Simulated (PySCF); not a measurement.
# From one method to the next for SbI2⁺

What do other methods print for SbI2⁺?

Computed with PySCF 2.14.0. Level: each script names its method and basis.

4 further runs of the same task are left out: 2 for a known fault of the program, 2 that didn't finish.

### 1 Starting geometry

SbI2⁺: 3 atoms, charge 1, spin multiplicity 1.

Bond lengths: Sb1–I2 2.562 Å, Sb1–I3 2.562 Å. Angles: I2–Sb1–I3 102.9°.

Coordinates:

```
Sb    0.0000    0.0000   -1.0817
I     2.0036    0.0000    0.5157
I    -2.0036    0.0000    0.5157
```

### 2 The base run

input.py

```python
from pyscf import gto, dft, tdscf

mol = gto.M(
    atom='Sb 0 0 -1.0817; I 2.0036 0 0.5157; I -2.0036 0 0.5157',
    basis='lanl2dz',
    ecp={'Sb': 'lanl2dz', 'I': 'lanl2dz'},
    charge=1,
    spin=0,
    verbose=4,
)
mf = dft.RKS(mol, xc='pbe')
mf.kernel()
td = tdscf.TDDFT(mf)
td.nstates = 8
td.kernel()
td.analyze(verbose=3)
mf.dip_moment()
print('orbital energies (hartree):', mf.mo_energy[..., max(0, mol.nelec[1]-3):mol.nelec[0]+3].round(4))
```

Started as:

```bash
OMP_NUM_THREADS=1 python input.py
```

The log of the run (excerpt; [...] marks lines left out):

```text
[lines on the frontier levels of each cycle are left out]
PySCF version 2.14.0

[INPUT] verbose = 4
[INPUT] num. atoms = 3
[INPUT] num. electrons = 18
[INPUT] charge = 1
[INPUT] spin (= nelec alpha-beta = 2S) = 0
[INPUT] symmetry False subgroup None
[INPUT] Mole.unit = angstrom
[INPUT] Symbol           X                Y                Z      unit          X                Y                Z       unit  Magmom
[INPUT]  1 Sb     0.000000000000   0.000000000000  -1.081700000000 AA    0.000000000000   0.000000000000  -2.044116748942 Bohr   0.0
[INPUT]  2 I      2.003600000000   0.000000000000   0.515700000000 AA    3.786255263179   0.000000000000   0.974531762438 Bohr   0.0
[INPUT]  3 I     -2.003600000000   0.000000000000   0.515700000000 AA   -3.786255263179   0.000000000000   0.974531762438 Bohr   0.0

nuclear repulsion = 20.9266834486174
number of shells = 12
number of NR pGTOs = 36
number of NR cGTOs = 24
basis = lanl2dz
ecp = {'Sb': 'lanl2dz', 'I': 'lanl2dz'}

******** <class 'pyscf.dft.rks.RKS'> ********
method = RKS
initial guess = minao
damping factor = 0
level_shift factor = 0
DIIS = <class 'pyscf.scf.diis.CDIIS'>
diis_start_cycle = 1
diis_space = 8
diis_damp = 0
SCF conv_tol = 1e-09
SCF conv_tol_grad = None
SCF max_cycles = 50
direct_scf = True
direct_scf_tol = 1e-13
XC library pyscf.dft.libxc version 7.0.0
    S. Lehtola, C. Steigemann, M. J.T. Oliveira, and M. A.L. Marques.,  SoftwareX 7, 1–5 (2018)
XC functionals = pbe
    J. P. Perdew, K. Burke, and M. Ernzerhof.,  Phys. Rev. Lett. 77, 3865 (1996)
    J. P. Perdew, K. Burke, and M. Ernzerhof.,  Phys. Rev. Lett. 78, 1396 (1997)
    J. P. Perdew, K. Burke, and M. Ernzerhof.,  Phys. Rev. Lett. 77, 3865 (1996)
    J. P. Perdew, K. Burke, and M. Ernzerhof.,  Phys. Rev. Lett. 78, 1396 (1997)
radial grids:
    Treutler-Ahlrichs [JCP 102, 346 (1995); DOI:10.1063/1.469408] (M4) radial grids

becke partition: Becke, JCP 88, 2547 (1988); DOI:10.1063/1.454033
pruning grids: <function nwchem_prune>
grids dens level: 3
symmetrized grids: False
atomic radii adjust function: <function treutler_atomic_radii_adjust>
small_rho_cutoff = 0
Set gradient conv threshold to 3.16228e-05
Initial guess from minao.
tot grids = 65880
init E= -16.3602700211589
cycle= 1 E= -27.5974689952784  delta_E= -11.2  |g|= 0.783  |ddm|= 5.94
cycle= 2 E= -27.8416599953805  delta_E= -0.244  |g|= 0.396  |ddm|= 2.73
cycle= 3 E= -27.7881345096445  delta_E= 0.0535  |g|= 0.49  |ddm|= 1.26
cycle= 4 E= -27.9299252443102  delta_E= -0.142  |g|= 0.0209  |ddm|= 0.693
cycle= 5 E= -27.9302060161252  delta_E= -0.000281  |g|= 0.00247  |ddm|= 0.0466
cycle= 6 E= -27.9302111120918  delta_E= -5.1e-06  |g|= 0.000381  |ddm|= 0.00917
cycle= 7 E= -27.9302112031346  delta_E= -9.1e-08  |g|= 3.57e-05  |ddm|= 0.000617
cycle= 8 E= -27.9302112040082  delta_E= -8.74e-10  |g|= 1.67e-06  |ddm|= 5.88e-05
Extra cycle  E= -27.9302112039957  delta_E= 1.25e-11  |g|= 4.87e-06  |ddm|= 8.98e-06
converged SCF energy = -27.9302112039957

******** <class 'pyscf.tdscf.rks.CasidaTDDFT'> for <class 'pyscf.dft.rks.RKS'> ********
nstates = 8 singlet
deg_eia_thresh = 1.000e-03
wfnsym = None
conv_tol = 1e-05
eigh lindep = 1e-12
eigh level_shift = 0
eigh max_cycle = 100

Excitation energies (eV)
[1.84148426 2.01551069 2.95823881 3.78107271 4.14615564 4.42539655
 4.50034343 4.60915061]

** Singlet excitation energies and oscillator strengths **
Excited State   1:      1.84148 eV    673.28 nm  f=0.0000
Excited State   2:      2.01551 eV    615.15 nm  f=0.0008
Excited State   3:      2.95824 eV    419.11 nm  f=0.0583
Excited State   4:      3.78107 eV    327.91 nm  f=0.0041
Excited State   5:      4.14616 eV    299.03 nm  f=0.0090
Excited State   6:      4.42540 eV    280.17 nm  f=0.0208
Excited State   7:      4.50034 eV    275.50 nm  f=0.0397
Excited State   8:      4.60915 eV    269.00 nm  f=0.0000

WARN: System has nonzero charge 1; the dipole moment is origin-dependent.
Location of origin: [0. 0. 0.]

Dipole moment(X, Y, Z, Debye):  0.00000, -0.00000, -1.78593
orbital energies (hartree): [-0.4624 -0.4491 -0.4469 -0.3842 -0.2987 -0.2802]
```

Run time: 7 s. Hardware: 1 thread of Arm Neoverse N1, shared host; peak memory 0.24 GiB.

In short: E(SCF) = -27.930211 Eh, 8 cycles, excitations 1.84, 2.02, 2.96, 3.78, 4.15 eV.

The dipole of an ion depends on the origin.

Spectrum from the printed roots.

excitation energy (eV) (relative intensity): 2.02 (1), 2.96 (100), 3.78 (7), 4.15 (15), 4.43 (36), 4.50 (68)

### 3 Stability test

Run 1 changes step after the SCF: tddft → stability.

input.py: that of step 2 with these lines changed.

```diff
@@ -1,2 +1,2 @@
-from pyscf import gto, dft, tdscf
+from pyscf import gto, dft
 
@@ -12,6 +12,3 @@
 mf.kernel()
-td = tdscf.TDDFT(mf)
-td.nstates = 8
-td.kernel()
-td.analyze(verbose=3)
+mf.stability(internal=True, external=True)
 mf.dip_moment()
```

Started as:

```bash
OMP_NUM_THREADS=1 python input.py
```

The log of the run:

```text
PySCF version 2.14.0

[INPUT] verbose = 4
[INPUT] num. atoms = 3
[INPUT] num. electrons = 18
[INPUT] charge = 1
[INPUT] spin (= nelec alpha-beta = 2S) = 0
[INPUT] symmetry False subgroup None
[INPUT] Mole.unit = angstrom
[INPUT] Symbol           X                Y                Z      unit          X                Y                Z       unit  Magmom
[INPUT]  1 Sb     0.000000000000   0.000000000000  -1.081700000000 AA    0.000000000000   0.000000000000  -2.044116748942 Bohr   0.0
[INPUT]  2 I      2.003600000000   0.000000000000   0.515700000000 AA    3.786255263179   0.000000000000   0.974531762438 Bohr   0.0
[INPUT]  3 I     -2.003600000000   0.000000000000   0.515700000000 AA   -3.786255263179   0.000000000000   0.974531762438 Bohr   0.0

nuclear repulsion = 20.9266834486174
number of shells = 12
number of NR pGTOs = 36
number of NR cGTOs = 24
basis = lanl2dz
ecp = {'Sb': 'lanl2dz', 'I': 'lanl2dz'}

******** <class 'pyscf.dft.rks.RKS'> ********
method = RKS
initial guess = minao
damping factor = 0
level_shift factor = 0
DIIS = <class 'pyscf.scf.diis.CDIIS'>
diis_start_cycle = 1
diis_space = 8
diis_damp = 0
SCF conv_tol = 1e-09
SCF conv_tol_grad = None
SCF max_cycles = 50
direct_scf = True
direct_scf_tol = 1e-13
XC library pyscf.dft.libxc version 7.0.0
    S. Lehtola, C. Steigemann, M. J.T. Oliveira, and M. A.L. Marques.,  SoftwareX 7, 1–5 (2018)
XC functionals = pbe
    J. P. Perdew, K. Burke, and M. Ernzerhof.,  Phys. Rev. Lett. 77, 3865 (1996)
    J. P. Perdew, K. Burke, and M. Ernzerhof.,  Phys. Rev. Lett. 78, 1396 (1997)
    J. P. Perdew, K. Burke, and M. Ernzerhof.,  Phys. Rev. Lett. 77, 3865 (1996)
    J. P. Perdew, K. Burke, and M. Ernzerhof.,  Phys. Rev. Lett. 78, 1396 (1997)
radial grids:
    Treutler-Ahlrichs [JCP 102, 346 (1995); DOI:10.1063/1.469408] (M4) radial grids

becke partition: Becke, JCP 88, 2547 (1988); DOI:10.1063/1.454033
pruning grids: <function nwchem_prune>
grids dens level: 3
symmetrized grids: False
atomic radii adjust function: <function treutler_atomic_radii_adjust>
small_rho_cutoff = 0
Set gradient conv threshold to 3.16228e-05
Initial guess from minao.
tot grids = 65880
init E= -16.3602700211589
  HOMO = -0.0424168379344345  LUMO = 0.0108013146057921  gap/eV = 1.44814
cycle= 1 E= -27.5974689952784  delta_E= -11.2  |g|= 0.783  |ddm|= 5.94
  HOMO = -0.572008475941323  LUMO = -0.492364792582801  gap/eV = 2.16722
cycle= 2 E= -27.8416599953805  delta_E= -0.244  |g|= 0.396  |ddm|= 2.73
  HOMO = -0.437936697871067  LUMO = -0.406141413381843  gap/eV = 0.86519
cycle= 3 E= -27.7881345096445  delta_E= 0.0535  |g|= 0.49  |ddm|= 1.26
  HOMO = -0.448722634075926  LUMO = -0.384550681714369  gap/eV = 1.74621
cycle= 4 E= -27.9299252443102  delta_E= -0.142  |g|= 0.0209  |ddm|= 0.693
  HOMO = -0.447200668047205  LUMO = -0.384375348073409  gap/eV = 1.70956
cycle= 5 E= -27.9302060161252  delta_E= -0.000281  |g|= 0.00247  |ddm|= 0.0466
  HOMO = -0.446930620350649  LUMO = -0.384231120938858  gap/eV = 1.70614
cycle= 6 E= -27.9302111120918  delta_E= -5.1e-06  |g|= 0.000381  |ddm|= 0.00917
  HOMO = -0.446924227675685  LUMO = -0.384211591204737  gap/eV = 1.70650
cycle= 7 E= -27.9302112031346  delta_E= -9.1e-08  |g|= 3.57e-05  |ddm|= 0.000617
  HOMO = -0.446924780305783  LUMO = -0.384208373990734  gap/eV = 1.70660
cycle= 8 E= -27.9302112040082  delta_E= -8.74e-10  |g|= 1.67e-06  |ddm|= 5.88e-05
  HOMO = -0.446924591611017  LUMO = -0.384208676812617  gap/eV = 1.70659
Extra cycle  E= -27.9302112039957  delta_E= 1.25e-11  |g|= 4.87e-06  |ddm|= 8.98e-06
converged SCF energy = -27.9302112039957
rhf_internal: lowest eigs of H = [0.29166307 0.33215081 0.5172302 ]
<class 'pyscf.dft.rks.RKS'> wavefunction is stable in the internal stability analysis
rhf_real2complex: lowest eigs of H = [0.06270045 0.06492491 0.07822713]
<class 'pyscf.dft.rks.RKS'> wavefunction is stable in the real -> complex stability analysis
rhf_external: lowest eigs of H = [0.04948985 0.05469189 0.05724696]
<class 'pyscf.dft.rks.RKS'> wavefunction is stable in the RHF/RKS -> UHF/UKS stability analysis

WARN: System has nonzero charge 1; the dipole moment is origin-dependent.
Location of origin: [0. 0. 0.]

Dipole moment(X, Y, Z, Debye):  0.00000, -0.00000, -1.78593
orbital energies (hartree): [-0.4624 -0.4491 -0.4469 -0.3842 -0.2987 -0.2802]
```

It took 8.8 s on 1 thread of Arm Neoverse N1, shared host; peak memory 0.26 GiB.

Result: E(SCF) = -27.930211 Eh (no change), 8 cycles, internal stable; real -> complex stable; RHF/RKS -> UHF/UKS stable.

### 4 Polarisability

Run 2 changes step after the SCF: tddft → polarizability.

input.py: that of step 2 with these lines changed.

```diff
@@ -1,2 +1,3 @@
-from pyscf import gto, dft, tdscf
+from pyscf import gto, dft
+from pyscf.prop.polarizability import rhf as pol
 
@@ -12,6 +13,4 @@
 mf.kernel()
-td = tdscf.TDDFT(mf)
-td.nstates = 8
-td.kernel()
-td.analyze(verbose=3)
+print('polarizability (a.u.)')
+print(pol.Polarizability(mf).polarizability().round(4))
 mf.dip_moment()
```

Started as:

```bash
OMP_NUM_THREADS=1 python input.py
```

The log of the run:

```text
PySCF version 2.14.0

[INPUT] verbose = 4
[INPUT] num. atoms = 3
[INPUT] num. electrons = 18
[INPUT] charge = 1
[INPUT] spin (= nelec alpha-beta = 2S) = 0
[INPUT] symmetry False subgroup None
[INPUT] Mole.unit = angstrom
[INPUT] Symbol           X                Y                Z      unit          X                Y                Z       unit  Magmom
[INPUT]  1 Sb     0.000000000000   0.000000000000  -1.081700000000 AA    0.000000000000   0.000000000000  -2.044116748942 Bohr   0.0
[INPUT]  2 I      2.003600000000   0.000000000000   0.515700000000 AA    3.786255263179   0.000000000000   0.974531762438 Bohr   0.0
[INPUT]  3 I     -2.003600000000   0.000000000000   0.515700000000 AA   -3.786255263179   0.000000000000   0.974531762438 Bohr   0.0

nuclear repulsion = 20.9266834486174
number of shells = 12
number of NR pGTOs = 36
number of NR cGTOs = 24
basis = lanl2dz
ecp = {'Sb': 'lanl2dz', 'I': 'lanl2dz'}

******** <class 'pyscf.dft.rks.RKS'> ********
method = RKS
initial guess = minao
damping factor = 0
level_shift factor = 0
DIIS = <class 'pyscf.scf.diis.CDIIS'>
diis_start_cycle = 1
diis_space = 8
diis_damp = 0
SCF conv_tol = 1e-09
SCF conv_tol_grad = None
SCF max_cycles = 50
direct_scf = True
direct_scf_tol = 1e-13
XC library pyscf.dft.libxc version 7.0.0
    S. Lehtola, C. Steigemann, M. J.T. Oliveira, and M. A.L. Marques.,  SoftwareX 7, 1–5 (2018)
XC functionals = pbe
    J. P. Perdew, K. Burke, and M. Ernzerhof.,  Phys. Rev. Lett. 77, 3865 (1996)
    J. P. Perdew, K. Burke, and M. Ernzerhof.,  Phys. Rev. Lett. 78, 1396 (1997)
    J. P. Perdew, K. Burke, and M. Ernzerhof.,  Phys. Rev. Lett. 77, 3865 (1996)
    J. P. Perdew, K. Burke, and M. Ernzerhof.,  Phys. Rev. Lett. 78, 1396 (1997)
radial grids:
    Treutler-Ahlrichs [JCP 102, 346 (1995); DOI:10.1063/1.469408] (M4) radial grids

becke partition: Becke, JCP 88, 2547 (1988); DOI:10.1063/1.454033
pruning grids: <function nwchem_prune>
grids dens level: 3
symmetrized grids: False
atomic radii adjust function: <function treutler_atomic_radii_adjust>
small_rho_cutoff = 0
Set gradient conv threshold to 3.16228e-05
Initial guess from minao.
tot grids = 65880
init E= -16.3602700211589
  HOMO = -0.0424168379344345  LUMO = 0.0108013146057921  gap/eV = 1.44814
cycle= 1 E= -27.5974689952784  delta_E= -11.2  |g|= 0.783  |ddm|= 5.94
  HOMO = -0.572008475941323  LUMO = -0.492364792582801  gap/eV = 2.16722
cycle= 2 E= -27.8416599953805  delta_E= -0.244  |g|= 0.396  |ddm|= 2.73
  HOMO = -0.437936697871067  LUMO = -0.406141413381843  gap/eV = 0.86519
cycle= 3 E= -27.7881345096445  delta_E= 0.0535  |g|= 0.49  |ddm|= 1.26
  HOMO = -0.448722634075926  LUMO = -0.384550681714369  gap/eV = 1.74621
cycle= 4 E= -27.9299252443102  delta_E= -0.142  |g|= 0.0209  |ddm|= 0.693
  HOMO = -0.447200668047205  LUMO = -0.384375348073409  gap/eV = 1.70956
cycle= 5 E= -27.9302060161252  delta_E= -0.000281  |g|= 0.00247  |ddm|= 0.0466
  HOMO = -0.446930620350649  LUMO = -0.384231120938858  gap/eV = 1.70614
cycle= 6 E= -27.9302111120918  delta_E= -5.1e-06  |g|= 0.000381  |ddm|= 0.00917
  HOMO = -0.446924227675685  LUMO = -0.384211591204737  gap/eV = 1.70650
cycle= 7 E= -27.9302112031346  delta_E= -9.1e-08  |g|= 3.57e-05  |ddm|= 0.000617
  HOMO = -0.446924780305783  LUMO = -0.384208373990734  gap/eV = 1.70660
cycle= 8 E= -27.9302112040082  delta_E= -8.74e-10  |g|= 1.67e-06  |ddm|= 5.88e-05
  HOMO = -0.446924591611017  LUMO = -0.384208676812617  gap/eV = 1.70659
Extra cycle  E= -27.9302112039957  delta_E= 1.25e-11  |g|= 4.87e-06  |ddm|= 8.98e-06
converged SCF energy = -27.9302112039957
polarizability (a.u.)
Isotropic polarizability 72.0280065212
Polarizability anisotropy 99.8061318632
[[133.2802  -0.       0.    ]
 [ -0.      18.8952   0.    ]
 [  0.       0.      63.9086]]

WARN: System has nonzero charge 1; the dipole moment is origin-dependent.
Location of origin: [0. 0. 0.]

Dipole moment(X, Y, Z, Debye):  0.00000, -0.00000, -1.78593
orbital energies (hartree): [-0.4624 -0.4491 -0.4469 -0.3842 -0.2987 -0.2802]
```

It took 4 s on 1 thread of Arm Neoverse N1, shared host.

Outcome: E(SCF) = -27.930211 Eh (no change), 8 cycles, α(xx, yy, zz) = 133.3, 18.9, 63.9 bohr³.

### 5 Bhandhlyp

Run 3 changes functional: pbe → bhandhlyp.

input.py: that of step 2 with these lines changed.

```diff
@@ -10,3 +10,3 @@
 )
-mf = dft.RKS(mol, xc='pbe')
+mf = dft.RKS(mol, xc='bhandhlyp')
 mf.kernel()
```

Started as:

```bash
OMP_NUM_THREADS=1 python input.py
```

The log of the run:

```text
PySCF version 2.14.0

[INPUT] verbose = 4
[INPUT] num. atoms = 3
[INPUT] num. electrons = 18
[INPUT] charge = 1
[INPUT] spin (= nelec alpha-beta = 2S) = 0
[INPUT] symmetry False subgroup None
[INPUT] Mole.unit = angstrom
[INPUT] Symbol           X                Y                Z      unit          X                Y                Z       unit  Magmom
[INPUT]  1 Sb     0.000000000000   0.000000000000  -1.081700000000 AA    0.000000000000   0.000000000000  -2.044116748942 Bohr   0.0
[INPUT]  2 I      2.003600000000   0.000000000000   0.515700000000 AA    3.786255263179   0.000000000000   0.974531762438 Bohr   0.0
[INPUT]  3 I     -2.003600000000   0.000000000000   0.515700000000 AA   -3.786255263179   0.000000000000   0.974531762438 Bohr   0.0

nuclear repulsion = 20.9266834486174
number of shells = 12
number of NR pGTOs = 36
number of NR cGTOs = 24
basis = lanl2dz
ecp = {'Sb': 'lanl2dz', 'I': 'lanl2dz'}

******** <class 'pyscf.dft.rks.RKS'> ********
method = RKS
initial guess = minao
damping factor = 0
level_shift factor = 0
DIIS = <class 'pyscf.scf.diis.CDIIS'>
diis_start_cycle = 1
diis_space = 8
diis_damp = 0
SCF conv_tol = 1e-09
SCF conv_tol_grad = None
SCF max_cycles = 50
direct_scf = True
direct_scf_tol = 1e-13
XC library pyscf.dft.libxc version 7.0.0
    S. Lehtola, C. Steigemann, M. J.T. Oliveira, and M. A.L. Marques.,  SoftwareX 7, 1–5 (2018)
XC functionals = bhandhlyp
    A. D. Becke.,  J. Chem. Phys. 98, 1372 (1993)
    Defined through Gaussian implementation.
radial grids:
    Treutler-Ahlrichs [JCP 102, 346 (1995); DOI:10.1063/1.469408] (M4) radial grids

becke partition: Becke, JCP 88, 2547 (1988); DOI:10.1063/1.454033
pruning grids: <function nwchem_prune>
grids dens level: 3
symmetrized grids: False
atomic radii adjust function: <function treutler_atomic_radii_adjust>
small_rho_cutoff = 0
Set gradient conv threshold to 3.16228e-05
Initial guess from minao.
tot grids = 65880
init E= -15.8560437082
  HOMO = -0.0851442586281984  LUMO = 0.00532160102181745  gap/eV = 2.46170
cycle= 1 E= -27.5750391276727  delta_E= -11.7  |g|= 0.577  |ddm|= 5.71
  HOMO = -0.573202439257519  LUMO = -0.439044521325477  gap/eV = 3.65062
cycle= 2 E= -27.7180436373663  delta_E= -0.143  |g|= 0.228  |ddm|= 1.62
  HOMO = -0.521148351256172  LUMO = -0.33407584577145  gap/eV = 5.09050
cycle= 3 E= -27.7351063760794  delta_E= -0.0171  |g|= 0.151  |ddm|= 0.557
  HOMO = -0.514544234128753  LUMO = -0.345127517988197  gap/eV = 4.61006
cycle= 4 E= -27.7489935528249  delta_E= -0.0139  |g|= 0.00581  |ddm|= 0.235
  HOMO = -0.515559474217179  LUMO = -0.344172091504678  gap/eV = 4.66369
cycle= 5 E= -27.7490161618871  delta_E= -2.26e-05  |g|= 0.000483  |ddm|= 0.0107
  HOMO = -0.515546245819731  LUMO = -0.344139701637761  gap/eV = 4.66421
cycle= 6 E= -27.7490165596487  delta_E= -3.98e-07  |g|= 0.000141  |ddm|= 0.00199
  HOMO = -0.515549708969637  LUMO = -0.344149152620872  gap/eV = 4.66405
cycle= 7 E= -27.7490165901072  delta_E= -3.05e-08  |g|= 1.08e-05  |ddm|= 0.000638
  HOMO = -0.51554778887672  LUMO = -0.34414746742275  gap/eV = 4.66404
cycle= 8 E= -27.7490165903849  delta_E= -2.78e-10  |g|= 2.61e-06  |ddm|= 5.71e-05
  HOMO = -0.515547666698289  LUMO = -0.34414802475236  gap/eV = 4.66402
Extra cycle  E= -27.7490165903914  delta_E= -6.46e-12  |g|= 1.94e-06  |ddm|= 9.63e-06
converged SCF energy = -27.7490165903914

******** <class 'pyscf.tdscf.rks.TDDFT'> for <class 'pyscf.dft.rks.RKS'> ********
nstates = 8 singlet
deg_eia_thresh = 1.000e-03
wfnsym = None
conv_tol = 1e-05
eigh lindep = 1e-12
eigh level_shift = 0
eigh max_cycle = 100

Excitation energies (eV)
[2.10534279 2.25027603 3.12309213 3.87231107 4.13892364 4.71710352
 4.76305474 4.86143896]

** Singlet excitation energies and oscillator strengths **
Excited State   1:      2.10534 eV    588.90 nm  f=0.0026
Excited State   2:      2.25028 eV    550.97 nm  f=0.0000
Excited State   3:      3.12309 eV    396.99 nm  f=0.0675
Excited State   4:      3.87231 eV    320.18 nm  f=0.0046
Excited State   5:      4.13892 eV    299.56 nm  f=0.0058
Excited State   6:      4.71710 eV    262.84 nm  f=0.0000
Excited State   7:      4.76305 eV    260.30 nm  f=0.0074
Excited State   8:      4.86144 eV    255.04 nm  f=0.0000

WARN: System has nonzero charge 1; the dipole moment is origin-dependent.
Location of origin: [0. 0. 0.]

Dipole moment(X, Y, Z, Debye): -0.00000, -0.00000, -2.45376
orbital energies (hartree): [-0.5254 -0.5197 -0.5155 -0.3441 -0.2473 -0.2285]
```

It took 16 s on 1 thread of Arm Neoverse N1, shared host.

Result: E(SCF) = -27.749017 Eh, 8 cycles, excitations 2.11, 2.25, 3.12, 3.87, 4.14 eV.

Spectrum from the printed roots.

```
excitation energy (eV)  relative intensity
                  2.11                   4
                  3.12                 100
                  3.87                   7
                  4.14                   9
                  4.76                  11
```

(Continued in part 2 of 2.)
